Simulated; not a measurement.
**GeH₄+ (doublet): one geometry, many settings at distance Ge1–H3 = 2.905 Å**

Aim: run GeH₄+ (doublet) at one geometry under a spread of methods and options, and see what each costs and gives.

Computed with an electronic-structure code, Gaussian basis. Level: the settings change from run to run.

18 further runs of the same task are left out: 14 that didn't finish, 4 set aside as unsound or not needed.

## Step 1: The system

The geometry derives from a PBE0/def2-TZVP stationary point (not a proven minimum). One bond is set to the value named and the two fragments are kept rigid. No spin-orbit coupling is included. The filled d shell of Ge may be among the frozen orbitals whatever the setting's name suggests; the logs give the count.

5 atoms, charge 1, spin multiplicity 2.

Atoms are counted from 1 here; the program's logs count them from 0.

Bond lengths: Ge1–H2 1.565 Å, Ge1–H4 1.565 Å, Ge1–H5 1.565 Å. Angles: H2–Ge1–H4 97.5°, H2–Ge1–H5 137.7°, H4–Ge1–H5 97.5°.

## Step 2: BCCD(T) on UHF/6-31G

in.yaml

```yaml
crystal:
  periodic: [false, false, false]
  atoms:
    - {symbol: Ge, position_ang: [0.006411, 0.011585, -0.011612]}
    - {symbol: H, position_ang: [0.567714, 1.045510, 1.020979]}
    - {symbol: H, position_ang: [-1.051152, -1.899334, 1.903844]}
    - {symbol: H, position_ang: [-0.552813, 1.042402, -1.048430]}
    - {symbol: H, position_ang: [0.574194, -1.023468, -1.039520]}
basis:
  gaussian: {orbitals: 6-31G}
total_charge: 1
magnetization: {spin_polarized: true, initial_magnetization: 1}
correlation: {method: bccd_t, electrons: valence}
scf: {omitted_lower_state_checks: [cluster_reference]}
output: {forces: true}
```

On the command line:

```console
$ dft run in.yaml --threads 1 --pin off --events-out ev --progress --plain --max-ram 2393MiB
```

The log of the run (excerpt; [...] marks lines left out):

```text
Functional definition: HF
  name "HF"
  cite "Fock, Z. Phys. 61, 126 (1930) doi:10.1007/BF01340294"
  parent pbe
[...]
379 factors; integrals over basis functions are off by at most 3.9e-4 eV
[...]
mean field -56515.12683951 eV, -2076.8926040232 hartree, gradient 7.2e-6 eV, S^2 0.751415; 1 other end points of the search recorded, 0 dependent functions left out
9 core orbitals not correlated: weight in the atoms' cores, before any rotation towards them, 1.000 or more for the frozen orbitals, at most 0.000 for the correlated occupied ones
reference -56515.12683951 eV, -2076.8926040232 hartree; 9, 8 occupied and 19, 20 virtual orbitals, 379 factors
second order -5.67038176 eV of doubles, -0.00000000 eV of singles
cycle   1  -5.61301616 eV  change    5.7e-2 eV  update   6.1e-2
[...]
cycle  15  -5.90665266 eV  change   -6.9e-8 eV  update   8.9e-7
perturbative correction -0.07521111 eV, -0.0027639574 hartree
[...]
Total energy: -56521.10870329 eV, -2077.1124334623 hartree
Atom 0 at     0.006411     0.011585    -0.011612 Å, force     1.112656     1.936617    -1.941087 eV/Å
Atom 1 at     0.567714     1.045510     1.020979 Å, force    -0.103213    -1.029042     0.756022 eV/Å
Atom 2 at    -1.051152    -1.899334     1.903844 Å, force     0.008773     0.080974    -0.081280 eV/Å
Atom 3 at    -0.552813     1.042402    -1.048430 Å, force    -0.914134    -0.236433     0.234531 eV/Å
Atom 4 at     0.574194    -1.023468    -1.039520 Å, force    -0.104081    -0.752116     1.031814 eV/Å
Dipole moment:    -0.038940    -0.137193     0.137635 e Å
Checks for a lower state left out: cluster_reference
```

Wall time 2.8 s (1 thread of Arm Neoverse V2, shared host).

From the report: ⟨S²⟩ of the determinant 0.751 (pure doublet: 0.75); correlation -5.9819 eV; largest double amplitude 0.05.

## Step 3: NEVPT4(SD)(1,6)/6-31G

in.yaml, as its differences from that of step 2:

```diff
@@ -11,5 +11,3 @@
 total_charge: 1
-magnetization: {spin_polarized: true, initial_magnetization: 1}
-correlation: {method: bccd_t, electrons: valence}
-scf: {omitted_lower_state_checks: [cluster_reference]}
-output: {forces: true}
+magnetization: {spin_polarized: false, initial_magnetization: 1}
+correlation: {method: fic_nevpt4_sd, electrons: outside_noble_gas, active_space: {window: {electrons: 1, orbitals: 6}}}
```

Same command.

The log of the run:

```text
Functional definition: HF
  name "HF"
  cite "Fock, Z. Phys. 61, 126 (1930) doi:10.1007/BF01340294"
  parent pbe
  exchange = exact_x
  correlation = 0
379 factors; integrals over basis functions are off by at most 3.9e-4 eV
mean field evaluation 1: about -56512.5050 eV, gradient 9.4e0 eV
mean field evaluation 2: about -56512.5063 eV, gradient 9.4e0 eV
mean field evaluation 4: about -56515.0604 eV, gradient 2.4e0 eV
mean field evaluation 8: about -56515.1245 eV, gradient 1.2e-1 eV
mean field -56515.12502206 eV, -2076.8925372331 hartree, gradient 1.0e-6 eV, S^2 0.750000; 1 other end points of the search recorded, 0 dependent functions left out
reference -56515.12502206 eV, -2076.8925372331 hartree; 18, 17 occupied and 19, 20 virtual orbitals, 379 factors
state -56515.12502206 eV, -2076.8925372331 hartree
state -56515.12502206 eV, -2076.8925372331 hartree; corrected -56517.03302972 eV, -2076.9626552214 hartree
WARN: 5 active orbitals are nearly empty or full. The corrections depend on them more than the energy does, and are more stable in an active space without them
Total energy: -56517.03302972 eV, -2076.9626552214 hartree
```

Wall time 4 s (1 thread of Arm Neoverse V2, shared host).

From the report: 5 determinants; active occupations 1.00, 0.00, 0.00, 0.00, 0.00, 0.00. The report marks this result as in doubt.

## Step 4: CCSD(T) on ROHF/def2-SVP

in.yaml, as its differences from that of step 3:

```diff
@@ -9,5 +9,5 @@
 basis:
-  gaussian: {orbitals: 6-31G}
+  gaussian: {orbitals: def2-SVP}
 total_charge: 1
 magnetization: {spin_polarized: false, initial_magnetization: 1}
-correlation: {method: fic_nevpt4_sd, electrons: outside_noble_gas, active_space: {window: {electrons: 1, orbitals: 6}}}
+correlation: {method: ccsd_t, electrons: outside_noble_gas, diis_vectors: 2}
```

Same command.

The log of the run (excerpt; [...] marks lines left out):

```text
Functional definition: HF
  name "HF"
  cite "Fock, Z. Phys. 61, 126 (1930) doi:10.1007/BF01340294"
  parent pbe
[...]
520 factors; integrals over basis functions are off by at most 1.4e-3 eV
[...]
mean field -56517.61439755 eV, -2076.9840200951 hartree, gradient 2.7e-6 eV, S^2 0.750000; 1 other end points of the search recorded, 0 dependent functions left out
[...]
14 core orbitals not correlated: weight in the atoms' cores, before any rotation towards them, 1.000 or more for the frozen orbitals, at most 0.000 for the correlated occupied ones
reference -56517.61439755 eV, -2076.9840200951 hartree; 4, 3 occupied and 34, 35 virtual orbitals, 520 factors
second order -2.35288848 eV of doubles, -0.00064352 eV of singles
cycle   1  -2.83841896 eV  change   -4.8e-1 eV  update   5.6e-2
[...]
cycle  16  -3.05444309 eV  change    1.0e-7 eV  update   8.6e-6
perturbative correction -0.05532865 eV, -0.0020332902 hartree
Total energy: -56520.72416929 eV, -2077.0983020986 hartree
```

It took 1.2 s on 1 thread of Arm Neoverse V2, shared host.

From the report: correlation -3.1098 eV; T1 0.013; largest double amplitude 0.05.

## Step 5: CISD/6-31G

in.yaml, as its differences from that of step 4:

```diff
@@ -9,5 +9,7 @@
 basis:
-  gaussian: {orbitals: def2-SVP}
+  gaussian: {orbitals: 6-31G, point_charges: [{charge: -1.00, position_ang: [3.750, -0.093, 0.553]}]}
 total_charge: 1
 magnetization: {spin_polarized: false, initial_magnetization: 1}
-correlation: {method: ccsd_t, electrons: outside_noble_gas, diis_vectors: 2}
+correlation: {active_space: {ras: {orbitals: [3, 1, 19], electrons: 7, max_holes: 2, max_particles: 2}, fixed_orbitals: true}}
+scf: {lower_state_search: light}
+output: {forces: true}
```

The command is unchanged.

The log of the run (excerpt; [...] marks lines left out):

```text
Functional definition: HF
  name "HF"
  cite "Fock, Z. Phys. 61, 126 (1930) doi:10.1007/BF01340294"
  parent pbe
[...]
379 factors; integrals over basis functions are off by at most 3.8e-4 eV
[...]
mean field -56518.94230040 eV, -2077.0328196248 hartree, gradient 3.4e-6 eV, S^2 0.750000; 1 other end points of the search recorded, 0 dependent functions left out
reference -56518.94230040 eV, -2077.0328196248 hartree; 18, 17 occupied and 19, 20 virtual orbitals, 379 factors
state -56520.90107854 eV, -2077.1048033936 hartree
[...]
Total energy: -56520.90107854 eV, -2077.1048033936 hartree
Atom 0 at     0.006411     0.011585    -0.011612 Å, force     2.427869     1.911211    -1.780698 eV/Å
Atom 1 at     0.567714     1.045510     1.020979 Å, force    -0.210313    -1.062860     0.821032 eV/Å
Atom 2 at    -1.051152    -1.899334     1.903844 Å, force    -0.000163     0.042483    -0.042835 eV/Å
Atom 3 at    -0.552813     1.042402    -1.048430 Å, force    -0.933284    -0.150733     0.117563 eV/Å
Atom 4 at     0.574194    -1.023468    -1.039520 Å, force    -0.242089    -0.789792     1.052511 eV/Å
Dipole moment:     0.095128    -0.143963     0.177314 e Å
```

Run time: 0.78 s. Hardware: 1 thread of Arm Neoverse V2, shared host.

From the report: 8,915 determinants.

## Step 6: CCSDT on ROHF/6-31G

in.yaml

```yaml
crystal:
  periodic: [false, false, false]
  atoms:
    - {symbol: Ge, position_ang: [0.006411, 0.011585, -0.011612]}
    - {symbol: H, position_ang: [0.567714, 1.045510, 1.020979]}
    - {symbol: H, position_ang: [-1.051152, -1.899334, 1.903844]}
    - {symbol: H, position_ang: [-0.552813, 1.042402, -1.048430]}
    - {symbol: H, position_ang: [0.574194, -1.023468, -1.039520]}
basis:
  gaussian: {orbitals: 6-31G}
total_charge: 1
magnetization: {spin_polarized: false, initial_magnetization: 1}
correlation: {method: ccsdt, electrons: outside_noble_gas}
output: {forces: true}
```

Same command.

The log of the run (excerpt; [...] marks lines left out):

```text
Functional definition: HF
  name "HF"
  cite "Fock, Z. Phys. 61, 126 (1930) doi:10.1007/BF01340294"
  parent pbe
[...]
652 factors; integrals over basis functions are off by at most 9.5e-8 eV
[...]
mean field -56515.12536049 eV, -2076.8925496700 hartree, gradient 1.3e-6 eV, S^2 0.750000; 1 other end points of the search recorded, 0 dependent functions left out
[...]
14 core orbitals not correlated: weight in the atoms' cores, before any rotation towards them, 0.998 or more for the frozen orbitals, at most 0.001 for the correlated occupied ones
reference -56515.12536049 eV, -2076.8925496700 hartree; 4, 3 occupied and 19, 20 virtual orbitals, 652 factors
second order -1.40679915 eV of doubles, -0.00047686 eV of singles
cycle   1  -1.78857536 eV  change   -3.8e-1 eV  update   5.8e-2
[...]
cycle  17  -2.04607332 eV  change    2.5e-7 eV  update   4.3e-7
[...]
Total energy: -56517.17143381 eV, -2076.9677414776 hartree
Atom 0 at     0.006411     0.011585    -0.011612 Å, force     1.064948     1.881379    -1.885771 eV/Å
Atom 1 at     0.567714     1.045510     1.020979 Å, force    -0.069515    -0.971895     0.805930 eV/Å
Atom 2 at    -1.051152    -1.899334     1.903844 Å, force     0.009676     0.081849    -0.082155 eV/Å
Atom 3 at    -0.552813     1.042402    -1.048430 Å, force    -0.935064    -0.189181     0.187019 eV/Å
Atom 4 at     0.574194    -1.023468    -1.039520 Å, force    -0.070046    -0.802151     0.974978 eV/Å
Dipole moment:    -0.041624    -0.141002     0.141451 e Å
```

Wall time 5.5 s (1 thread of Arm Neoverse V2, shared host).

From the report: correlation -2.0461 eV; T1 0.011; largest double amplitude 0.05.

## Step 7: All runs side by side

Where basis and cores are those of an earlier FCI/6-31G run (-56517.1723 eV), and the state is the same kind, the miss against it is given. † marks a result that the program doubts.

```
                             level         correlated  functions  energy (eV)  from FCI (meV)    time
              BCCD(T) on UHF/6-31G            valence         37  -56521.1087                   2.8 s
           NEVPT4(SD)(1,6)/6-31G †  outside noble gas         37  -56517.0330           139.3     4 s
          CCSD(T) on ROHF/def2-SVP  outside noble gas         52  -56520.7242                   1.2 s
CISD/6-31G (beside a point charge)  outside noble gas         37  -56520.9011                  0.78 s
               CCSDT on ROHF/6-31G  outside noble gas         37  -56517.1714             0.9   5.5 s
```

## Step 8: Results

```
quantity                                       value
    runs                                           5
quickest  CISD/6-31G (beside a point charge), 0.78 s
 slowest                  CCSDT on ROHF/6-31G, 5.5 s
```

Total energies in different bases, with other cores or another treatment of relativity can't be set against each other. CCSDT on ROHF/6-31G took 7 times as long as CISD/6-31G (beside a point charge); the jobs differ in more than the method. Among the correlated runs with a miss given, it spans +1 to +139 meV.
